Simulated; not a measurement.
# TiVC2 (R-3m): a series of runs

The runs below take TiVC2 through single point, equation of state, with r2SCAN.

All numbers are computed with an electronic-structure code; they aren't measurements. Logs are shortened: lines on timing, memory, paths and dates and some standing lists are left out, and cuts for length are marked.

### 1 Starting point

It takes space group R-3m (No. 166, trigonal). Conventional cell: a = 2.997 Å, b = 2.997 Å, c = 14.735 Å, α = 90.00°, β = 90.00°, γ = 120.00°. Around V (site symmetry -3m) lie 6 C at 2.10 Å. Ti (site symmetry -3m) has 6 C at 2.15 Å as nearest neighbours. C (site symmetry 3m) is surrounded by 3 V at 2.10 Å and 3 Ti at 2.15 Å.

The cell comes from a database or a generator and needn't be the stable form of this composition.

### 2 Single point, r2SCAN, collinear spin, ferromagnetic start, 8.98 Å³/atom (volume scaled by 0.94)

The input, input.yaml:

```yaml
crystal:
  lattice:
    - [1.4681076446, 0.8476123438, 4.8113344903]
    - [-1.4681076446, 0.8476123438, 4.8113344903]
    - [0.0, -1.6952246877, 4.8113344903]
  atoms:
    - { symbol: V, position: [0.0, 0.0, 0.0], spin: 2.0 }
    - { symbol: Ti, position: [0.5, 0.5, 0.5], spin: 1.0 }
    - { symbol: C, position: [0.746917, 0.746917, 0.746917] }
    - { symbol: C, position: [0.253083, 0.253083, 0.253083] }
hamiltonian:
  xc: r2scan
  pseudopotentials: { kind: paw }
magnetization:
  spin_polarized: true
kpoints:
  mp_grid: { grid: [10, 10, 10] }
scf:
  occupations: { method: fermi_dirac, width: 0.05 }
output:
  forces: true
  stress: true
  eigenvalues: true
```

Potentials or basis: built-in PAW.

Command:

```
dft run input.yaml --threads 2 --pin off --max-ram 5632MiB --backend cpu --events-out ev --progress --plain --runs-dir out
```

The program printed:

```text
Warning: RAYON_NUM_THREADS=2 ignored (pool sized by the plan → 2); use --threads N
basis.fft_grid_basis auto: the FFT boxes are laid along the combinations [[1, 0, -1], [0, 1, -1], [0, 0, 1]] of the cell's own vectors, 2.936, 2.936 and 5.101 Å long. The dense box has 24×24×40 points. Along the cell's own vectors, as sized, it would have 40×40×40, 2.78 times as many. Of the 12 symmetry operations that the crystal satisfies within crystal.symmetry.tolerance (time reversal apart; of a slab, those that keep its plane) the dense box along the cell's own vectors carries 12, and the one as laid loses 8 of those. basis.fft_grid_basis: typed keeps the cell's own vectors: state it where this run's energies or levels are differenced outside the engine with another run's, or held beside a run that keeps those vectors.
Engine: dft, aarch64-unknown-linux-gnu
Pseudopotentials: kind: paw
Pseudopotential: V, paw, valence charge 13, recommended cutoff 500 eV (meta_gga), V.paw
Pseudopotential: Ti, paw, valence charge 12, recommended cutoff 500 eV (meta_gga), Ti.paw
Pseudopotential: C, paw, valence charge 4, recommended cutoff 500 eV (meta_gga), C.paw
Functional definition: r2SCAN
  parameter k0 = 0.174
  parameter k1 = 0.065
  parameter a1 = 4.9479
  exchange = r2scan_x(k0 = k0, k1 = k1, a1 = a1)
  correlation = r2scan_c
Crystal: 4 atoms, lattice volume = 35.923 Å³
Basis set: ecut = 500 eV, 923 PW (Γ), FFT grids on a1−a3, a2−a3, a3, exchange–correlation on 96×96×160 points (64 copies of the dense FFT grid, shifted against one another)
Bands: 22, of which v1, the nominal top of the filled ones, is band 17 counted from 1 (16 counted from 0)
Symmetry: 12 space group operations
Space group: R-3m (ITA 166), of the structure as read, at distance tolerance 3.3e-5 Å
Magnetic group: BNS 166.97 (UNI 1327), of the structure as read, at distance tolerance 3.3e-5 Å
k-points: 116 of 1000
Non-local potential: V, projectors of the file, l = 0: 3, l = 1: 2, l = 2: 3, l = 3: 1
Non-local potential: Ti, projectors of the file, l = 0: 3, l = 1: 2, l = 2: 3, l = 3: 1
Non-local potential: C, projectors of the file, l = 0: 2, l = 1: 2, l = 2: 1
PAW form: soft (Blöchl's): semilocal exchange-correlation on the pseudo side does not see the compensation charge
PAW frozen core: V, regenerated for the run's functional (the file was generated under x = pbe(κ = 0.804, μ = 0.2195149727645171), c = pbe(β = 0.06672455060314922))
PAW frozen core: Ti, regenerated for the run's functional (the file was generated under x = pbe(κ = 0.804, μ = 0.2195149727645171), c = pbe(β = 0.06672455060314922))
PAW frozen core: C, regenerated for the run's functional (the file was generated under x = pbe(κ = 0.804, μ = 0.2195149727645171), c = pbe(β = 0.06672455060314922))
PAW one-centre angular grid: V, 590 points (default); XC on 160 Gauss nodes
PAW one-centre angular grid: Ti, 590 points (default); XC on 160 Gauss nodes
PAW one-centre angular grid: C, 302 points (default); XC on 239 of its mesh's 2573 points in the sphere
Initial density: superposition of atomic densities (chi_scale 0.1, normalization cell, long waves kept (reshape's long-wave potential 0.01 eV rms))
Starting moments: Σ|m| = 3 μB on 2 of 4 sites
[... 15 lines left out ...]
SCF iter  10: F=—  HF=-5927.769865 eV  |F-HF|=—  |Δ(HF+E_count)|=   8.45e-4  Δρ=4.28e-4 (↑4.19e-4 ↓4.28e-4)  dr2=8.99e-5  dr2_τ=1.96e-6  dr2_m=3.12e-5  M=0.008 μB ∫|m|=0.013 μB  β_m=0.99  ethr=1.28e-6  ⟨swp⟩=2.0  Hψ=6985  notcnv=0  defer=46  κ⁻¹=1.3e-4(r=5)
SCF iter  11: F=—  HF=-5927.769994 eV  |F-HF|=—  |Δ(HF+E_count)|=   1.29e-4  Δρ=2.37e-4 (↑2.37e-4 ↓1.85e-4)  dr2=3.50e-5  dr2_τ=5.76e-7  dr2_m=3.61e-6  M=0.004 μB ∫|m|=0.006 μB  β_m=0.45  ethr=2.73e-7  ⟨swp⟩=2.0  Hψ=8979  notcnv=0  defer=46  κ⁻¹=3.8e-5(r=6)
SCF iter  12: F=—  HF=-5927.770074 eV  |F-HF|=—  |Δ(HF+E_count)|=   7.98e-5  Δρ=8.63e-5 (↑8.63e-5 ↓8.44e-5)  dr2=4.03e-6  dr2_τ=1.28e-7  dr2_m=1.01e-6  M=0.001 μB ∫|m|=0.003 μB  β_m=0.57  ethr=1.06e-7  ⟨swp⟩=2.0  Hψ=9001  notcnv=0  defer=46  κ⁻¹=1.4e-6(r=7)
SCF iter  13: F=—  HF=-5927.770085 eV  |F-HF|=—  |Δ(HF+E_count)|=   1.17e-5  Δρ=5.26e-5 (↑5.26e-5 ↓3.80e-5)  dr2=1.24e-6  dr2_τ=1.91e-8  dr2_m=2.72e-7  M=0.000 μB ∫|m|=0.002 μB  β_m=0.30  ethr=1.22e-8  ⟨swp⟩=2.0  Hψ=8049  notcnv=0  defer=46  κ⁻¹=7.3e-7(r=8)
SCF iter  14: F=—  HF=-5927.770089 eV  |F-HF|=—  |Δ(HF+E_count)|=   3.78e-6  Δρ=3.12e-5 (↑3.12e-5 ↓2.27e-5)  dr2=3.62e-7  dr2_τ=1.03e-8  dr2_m=1.39e-7  M=0.000 μB ∫|m|=0.001 μB  β_m=0.30  ethr=3.76e-9  ⟨swp⟩=2.1  Hψ=8295  notcnv=0  defer=46  κ⁻¹=4.1e-7(r=8)
SCF iter  15: F=—  HF=-5927.770090 eV  |F-HF|=—  |Δ(HF+E_count)|=   3.89e-7  Δρ=1.21e-5 (↑1.01e-5 ↓1.21e-5)  dr2=7.87e-8  dr2_τ=1.66e-9  dr2_m=1.18e-8  M=0.000 μB ∫|m|=0.000 μB  β_m=0.50  ethr=1.10e-9  ⟨swp⟩=2.0  Hψ=8987  notcnv=0  defer=46  κ⁻¹=1.4e-6(r=8)
SCF iter  16: F=—  HF=-5927.770090 eV  |F-HF|=—  |Δ(HF+E_count)|=   2.64e-7  Δρ=4.94e-6 (↑4.94e-6 ↓4.65e-6)  dr2=9.57e-9  dr2_τ=2.16e-10  dr2_m=1.56e-9  M=-0.000 μB ∫|m|=0.000 μB  β_m=1.00  ethr=2.39e-10  ⟨swp⟩=2.1  Hψ=7523  notcnv=0  defer=46  κ⁻¹=1.3e-6(r=8)
SCF iter  17: F=—  HF=-5927.770090 eV  |F-HF|=—  |Δ(HF+E_count)|=   4.15e-8  Δρ=1.31e-6 (↑1.20e-6 ↓1.31e-6)  dr2=8.72e-10  dr2_τ=2.04e-11  dr2_m=5.58e-11  M=-0.000 μB ∫|m|=0.000 μB  β_m=1.00  ethr=2.90e-11  ⟨swp⟩=2.2  Hψ=7961  notcnv=0  defer=46  κ⁻¹=4.5e-6(r=8)
SCF iter  18: F=—  HF=-5927.770090 eV  |F-HF|=—  |Δ(HF+E_count)|=  1.69e-10  Δρ=2.06e-6 (↑2.06e-6 ↓1.16e-6)  dr2=5.22e-9  dr2_τ=4.25e-11  dr2_m=9.16e-11  M=-0.000 μB ∫|m|=0.000 μB  β_m=1.00  ethr=2.64e-12  ⟨swp⟩=2.0  Hψ=16008  notcnv=0  κ⁻¹=3.0e-6(r=8)
SCF iter  19: F=—  HF=-5927.770090 eV  |F-HF|=—  |Δ(HF+E_count)|=  9.67e-10  Δρ=1.62e-6 (↑1.62e-6 ↓1.05e-6)  dr2=3.62e-9  dr2_τ=2.81e-11  dr2_m=4.08e-11  M=-0.000 μB ∫|m|=0.000 μB  β_m=0.67  ethr=2.64e-12  ⟨swp⟩=2.4  Hψ=10039  notcnv=0  κ⁻¹=8.2e-7(r=8)
SCF iter  20: F=-5927.770090 eV  HF=-5927.770090 eV  |F-HF|=1.19e-10  |Δ(HF+E_count)|=  6.20e-10  Δρ=4.48e-7 (↑4.48e-7 ↓3.87e-7)  dr2=3.00e-10  dr2_τ=2.65e-12  dr2_m=7.42e-12  M=-0.000 μB ∫|m|=0.000 μB  ethr=2.64e-12  ⟨swp⟩=2.5  Hψ=10327  notcnv=0
SCF 1 converged in 20 iterations: F = -5927.770090 eV  dr2 = 3.00e-10
WARN: the starting moments were not kept: the SCF closed with an absolute magnetisation of 1.1e-5 μB, where they sum to 3 μB in size (2 sites). That is at most 0.1 of that sum. Measured as dr2_m measures the in/out step, that magnetisation stands 5.8e-11 eV from none, at or under the dr2_threshold of 1.0e-7 eV: it is no larger than a step whose dr2_m would equal this threshold. The system may hold no moment; this SCF shows only that its start led to no more than that. To try another start: raise the starting moments (crystal.atoms[].spin, magnetization.per_species, magnetization.initial_magnetization, or on a non-collinear deck that types none of these the spinor_matrix: blocks that start its atoms; where the total moment is fixed, keep their sum and leave initial_magnetization as it is; typed ones take the place of any that the run laid by itself, positive ones on a crystal's lanthanoids without a Hubbard term where scf.initial_density.shell_occupations: [] is typed) or, if the notice of its spin-set hold's release reads "site moments contracting" or "site moments show no strong build", lengthen the hold (scf.mixing.spin_hold: { on: { confirm: 4 } }). Each may lead to a state that holds a moment. A second SCF, from the converged charge density, with the starting moments and any scf.initial_density.shell_occupations laid on it anew, would have followed, and was not run: the deck does not ask for one (magnetization.retry_lost_moments is false, the default). To let it run, set magnetization.retry_lost_moments: true and run the deck again, where that key's refused combinations let it; where memory then withholds it, that run's warning says so.
this state was not tested for a lower state beside it, because the mixer in use, unlike msr1, does not test its closes by its own steps (another_mixer; see scf.mixing.algorithm and scf.lower_state_search)
SCF converged after 20 iterations
Magnetization: -0.0000 μB (16.5000 up, 16.5000 down)
Absolute magnetization: 0.0000 μB (∫|ρ↑−ρ↓|, with the PAW one-centre terms)
Spin contamination: 0.0000 ħ² per cell (⟨S²⟩ above its minimum at these occupations)
Per-site moments (μB) at R_I (Å): [(-6.477122973919814e-6, 0.846934272262368), (4.8739292643208005e-8, 0.8681756086951924), (1.1091077184589999e-6, 0.8469342722623682), (1.1091077184810746e-6, 0.846934272262368)]
Free energy (F): -5927.770090 eV
Harris-Foulkes:  -5927.770090 eV  (|F-HF|=1.19e-10)
Internal energy: -5927.757230 eV  (E = F + TS)
E sigma→0 (E₀):  -5927.763660 eV
Entropy (-TS):   -0.012860 eV (-3.215 meV/atom)
Fermi energy:    17.456198 eV
--- Per-component energies (eV) ---
  E_band       = -223.940842
  E_kinetic    = 798.223400
  E_local      = -1640.053713  (includes V_loc(G=0)·N_el)
  E_nonlocal   = 9.128804
  E_hartree    = 715.433624
  E_xc         = -320.413948
  E_vxc        = -456.092289  (∫ρ·V_xc dr)
  E_paw        = -2377.270208  (= ΣΔE_a)
  E_vpaw       = -394.337492  (= ΣTr[D̂ρ^β])
  E_aug_tail   = 0.000263  (compensation charges beyond the density's cutoff)
  E_vtau       = 28.322522  (kinetic-family band-sum trace: ∫τ·v_τ [+ j·A + Jᵃ·Aᵃ] dr)
  E_ewald      = -3112.236668
  E_core_change = -0.568786  (= ΣΔE_core)
  E_smearing   = -0.012860  (= −TS)
  E_closure    = 0.000000  (closes the sum)
  Σ components = -5927.770090   (vs F -5927.770090, Δ=0.00e0)
--- Forces (eV/Å), atoms counted from 1 ---
  atom   1  V      0.00000000    -0.00000000     0.00000000
  atom   2  Ti    -0.00000000     0.00000000     0.00000000
  atom   3  C      0.00000000    -0.00000000     0.00884831
  atom   4  C     -0.00000000     0.00000000    -0.00884831
  max |Σ_I F_I| component: 5.76e-30 eV/Å
--- Stress (GPa, compression-positive) ---
       17.034547       0.000000      -0.000000
        0.000000      17.034547      -0.000000
       -0.000000      -0.000000      17.150195
  P = ⅓ Tr σ = 17.0731 GPa (170.731 kbar)
--- Band table (eV; the first three rows and the last of 232) ---
  k-point 0 ↑: bands = ["-50.1246", "-41.8141", "-22.8631", "-22.6864", "-22.6864", "-17.1533", "-16.7786", "-16.7786", "2.7062", "6.8441", "9.9193", "13.0105", "13.0105", "16.9205", "16.9205", "17.0211", "18.0834", "18.0834", "18.6007", "18.6216", "18.6216", "19.7682"]
  k-point 1 ↑: bands = ["-50.1203", "-41.8060", "-22.8557", "-22.7205", "-22.6940", "-17.1435", "-16.8371", "-16.7912", "2.9449", "6.7178", "10.1979", "13.0294", "13.1196", "16.0900", "16.4805", "16.5015", "17.0373", "17.9253", "18.9560", "19.1972", "19.6272", "19.9876"]
  k-point 2 ↑: bands = ["-50.1090", "-41.7849", "-22.8367", "-22.8087", "-22.7141", "-17.1176", "-16.9879", "-16.8239", "3.6079", "6.4679", "10.8758", "12.9840", "13.3969", "14.2118", "15.4481", "15.7157", "17.0868", "18.1911", "19.2281", "19.4175", "19.8718", "20.8304"]
  k-point 115 ↓: bands = ["-50.1245", "-41.8146", "-22.8516", "-22.6863", "-22.6863", "-17.1782", "-16.7790", "-16.7790", "4.0049", "4.4896", "13.1578", "13.7452", "13.9569", "13.9569", "14.9487", "14.9487", "17.5232", "17.5232", "19.0117", "19.0117", "19.3989", "20.0929"]
```

Wall time 26 s (2 threads of Arm Neoverse V1, shared host); peak memory 0.6 GiB.

What came out:

```yaml
Free_energy: -5927.7701 eV
Pressure: 17.1 GPa
Largest_force: 0.009 eV/Å
Band_gap_on_the_k_mesh: none (metal or under the smearing width)
Net_moment: 0.00 μB per cell
Absolute_moment: 0.00 μB per cell
```

Caveat: the magnetic or orbital state may not be the lowest; the PAW data sets come from PBE, with cores solved anew for the run's functional, which leaves a small shift of forces and pressure; the starting moments weren't kept.

### 3 Single point, r2SCAN, collinear spin, ferromagnetic start, 9.17 Å³/atom (volume scaled by 0.96)

Edit input.yaml of step 2 so:

```diff
@@ -2,5 +2,5 @@
   lattice:
-    - [1.4681076446, 0.8476123438, 4.8113344903]
-    - [-1.4681076446, 0.8476123438, 4.8113344903]
-    - [0.0, -1.6952246877, 4.8113344903]
+    - [1.4784467715, 0.8535816415, 4.845218244]
+    - [-1.4784467715, 0.8535816415, 4.845218244]
+    - [0.0, -1.707163283, 4.845218244]
   atoms:
```

Potentials or basis: built-in PAW.

Command:

```
dft run input.yaml --threads 2 --pin off --max-ram 5632MiB --backend cpu --events-out ev --progress --plain --runs-dir out
```

It took 27 s on 2 threads of Arm Neoverse V1, shared host; peak memory 0.6 GiB.

Results (log left out):

```yaml
Free_energy: -5927.8339 eV
Pressure: 9.8 GPa
Largest_force: 0.004 eV/Å
Band_gap_on_the_k_mesh: none (metal or under the smearing width)
Net_moment: 0.00 μB per cell
Absolute_moment: 0.00 μB per cell
```

Caveat: the magnetic or orbital state may not be the lowest; the PAW data sets come from PBE, with cores solved anew for the run's functional, which leaves a small shift of forces and pressure; the starting moments weren't kept.

### 4 Single point, r2SCAN, collinear spin, ferromagnetic start, 9.36 Å³/atom (volume scaled by 0.98)

Edit input.yaml of step 3 so:

```diff
@@ -2,5 +2,5 @@
   lattice:
-    - [1.4784467715, 0.8535816415, 4.845218244]
-    - [-1.4784467715, 0.8535816415, 4.845218244]
-    - [0.0, -1.707163283, 4.845218244]
+    - [1.4886432783, 0.8594685975, 4.8786345982]
+    - [-1.4886432783, 0.8594685975, 4.8786345982]
+    - [0.0, -1.718937195, 4.8786345982]
   atoms:
@@ -23 +23,5 @@
   eigenvalues: true
+  write_density: true
+  write_potential: true
+  elf: true
+  volumetric_format: npy
```

Command:

```
dft run input.yaml --threads 2 --pin off --max-ram 5632MiB --backend cpu --events-out ev --progress --plain --runs-dir out
```

Wall time 33 s (2 threads of Arm Neoverse V1, shared host); peak memory 0.61 GiB.

It converged, with:

```yaml
Free_energy: -5927.8649 eV
Pressure: 3.3 GPa
Band_gap_on_the_k_mesh: none (metal or under the smearing width)
Net_moment: 0.00 μB per cell
Absolute_moment: 0.00 μB per cell
```

Caveat: the magnetic or orbital state may not be the lowest; the PAW data sets come from PBE, with cores solved anew for the run's functional, which leaves a small shift of forces and pressure; the starting moments weren't kept.

### 5 Single point, r2SCAN, collinear spin, ferromagnetic start, 9.55 Å³/atom

Edit input.yaml of step 4 so:

```diff
@@ -2,5 +2,5 @@
   lattice:
-    - [1.4886432783, 0.8594685975, 4.8786345982]
-    - [-1.4886432783, 0.8594685975, 4.8786345982]
-    - [0.0, -1.718937195, 4.8786345982]
+    - [1.498701984, 0.8652759939, 4.9115993454]
+    - [-1.498701984, 0.8652759939, 4.9115993454]
+    - [0.0, -1.7305519878, 4.9115993454]
   atoms:
@@ -23,5 +23 @@
   eigenvalues: true
-  write_density: true
-  write_potential: true
-  elf: true
-  volumetric_format: npy
```

Command:

```
dft run input.yaml --threads 2 --pin off --max-ram 5632MiB --backend cpu --events-out ev --progress --plain --runs-dir out
```

Wall time 29 s (2 threads of Arm Neoverse V1, shared host); peak memory 0.61 GiB.

The run converged. Its results:

- Free energy: -5927.8662 eV
- Pressure: -2.6 GPa
- Band gap on the k mesh: none (metal or under the smearing width)
- Net moment: 0.00 μB per cell
- Absolute moment: 0.00 μB per cell

Caveat: the magnetic or orbital state may not be the lowest; the PAW data sets come from PBE, with cores solved anew for the run's functional, which leaves a small shift of forces and pressure; the starting moments weren't kept.

### 6 Single point, r2SCAN, collinear spin, ferromagnetic start, 9.75 Å³/atom (volume scaled by 1.02)

Edit input.yaml of step 5 so:

```diff
@@ -2,5 +2,5 @@
   lattice:
-    - [1.498701984, 0.8652759939, 4.9115993454]
-    - [-1.498701984, 0.8652759939, 4.9115993454]
-    - [0.0, -1.7305519878, 4.9115993454]
+    - [1.508627452, 0.8710064655, 4.9441274413]
+    - [-1.508627452, 0.8710064655, 4.9441274413]
+    - [0.0, -1.742012931, 4.9441274413]
   atoms:
@@ -23 +23,5 @@
   eigenvalues: true
+  write_density: true
+  write_potential: true
+  elf: true
+  volumetric_format: npy
```

Potentials or basis: built-in PAW.

Command:

```
dft run input.yaml --threads 2 --pin off --max-ram 5632MiB --backend cpu --events-out ev --progress --plain --runs-dir out
```

It took 39 s on 2 threads of Arm Neoverse V1, shared host; peak memory 0.62 GiB.

The run converged. Its results:

| Item | Value |
| --- | --- |
| Free energy | -5927.8407 eV |
| Pressure | -8.0 GPa |
| Largest force | 0.005 eV/Å |
| Band gap on the k mesh | none (metal or under the smearing width) |
| Net moment | 0.00 μB per cell |
| Absolute moment | 0.00 μB per cell |

Caveat: the magnetic or orbital state may not be the lowest; the PAW data sets come from PBE, with cores solved anew for the run's functional, which leaves a small shift of forces and pressure; the starting moments weren't kept.

### 7 Single point, r2SCAN, collinear spin, ferromagnetic start, 9.94 Å³/atom (volume scaled by 1.04)

Edit input.yaml of step 6 so:

```diff
@@ -2,5 +2,5 @@
   lattice:
-    - [1.508627452, 0.8710064655, 4.9441274413]
-    - [-1.508627452, 0.8710064655, 4.9441274413]
-    - [0.0, -1.742012931, 4.9441274413]
+    - [1.5184240086, 0.8766625101, 4.9762330646]
+    - [-1.5184240086, 0.8766625101, 4.9762330646]
+    - [0.0, -1.7533250202, 4.9762330646]
   atoms:
@@ -23,5 +23 @@
   eigenvalues: true
-  write_density: true
-  write_potential: true
-  elf: true
-  volumetric_format: npy
```

Command:

```
dft run input.yaml --threads 2 --pin off --max-ram 5632MiB --backend cpu --events-out ev --progress --plain --runs-dir out
```

Run time: 34 s. Hardware: 2 threads of Arm Neoverse V1, shared host; peak memory 0.61 GiB.

Results (log left out):

```yaml
Free_energy: -5927.7909 eV
Pressure: -12.8 GPa
Largest_force: 0.007 eV/Å
Band_gap_on_the_k_mesh: none (metal or under the smearing width)
Net_moment: 0.00 μB per cell
Absolute_moment: 0.00 μB per cell
```

Caveat: the magnetic or orbital state may not be the lowest; the PAW data sets come from PBE, with cores solved anew for the run's functional, which leaves a small shift of forces and pressure; the starting moments weren't kept.

### 8 Single point, r2SCAN, collinear spin, ferromagnetic start, 10.13 Å³/atom (volume scaled by 1.06)

Edit input.yaml of step 7 so:

```diff
@@ -2,5 +2,5 @@
   lattice:
-    - [1.5184240086, 0.8766625101, 4.9762330646]
-    - [-1.5184240086, 0.8766625101, 4.9762330646]
-    - [0.0, -1.7533250202, 4.9762330646]
+    - [1.5280957599, 0.8822464983, 5.0079296712]
+    - [-1.5280957599, 0.8822464983, 5.0079296712]
+    - [0.0, -1.7644929966, 5.0079296712]
   atoms:
@@ -23 +23,5 @@
   eigenvalues: true
+  write_density: true
+  write_potential: true
+  elf: true
+  volumetric_format: npy
```

Command:

```
dft run input.yaml --threads 2 --pin off --max-ram 5632MiB --backend cpu --events-out ev --progress --plain --runs-dir out
```

Run time: 51 s. Hardware: 2 threads of Arm Neoverse V1, shared host; peak memory 0.62 GiB.

Results (log left out):

```
Free energy            : -5927.7193 eV
Pressure               : -17.2 GPa
Largest force          : 0.009 eV/Å
Band gap on the k mesh : none (metal or under the smearing width)
Net moment             : 0.00 μB per cell
Absolute moment        : 0.00 μB per cell
```

Caveat: the magnetic or orbital state may not be the lowest; the PAW data sets come from PBE, with cores solved anew for the run's functional, which leaves a small shift of forces and pressure; the starting moments weren't kept.

### 9 Equation of state, r2SCAN, collinear spin, ferromagnetic start

Potentials or basis: built-in PAW.

No new run: the results of the series are fitted here.

What came out:

```
Equilibrium volume                        : 9.47 Å³/atom
Bulk modulus at fixed shape and positions : 291 GPa
Pressure derivative of the bulk modulus   : 4.1
```

Energy against volume, from the lowest point:
| volume (Å³/atom) | energy (meV/atom) |
| --- | --- |
| 8.981 | 24.03 |
| 9.172 | 8.07 |
| 9.363 | 0.32 |
| 9.554 | 0.00 |
| 9.745 | 6.38 |
| 9.936 | 18.82 |
| 10.127 | 36.72 |

Caveat: the magnetic or orbital state may not be the lowest; the cell was scaled at fixed shape and fractional positions, which overstates the stiffness of a crystal with free parameters, most of all of layers and chains; the PAW data sets were made with another functional, which shifts forces and pressure a little.
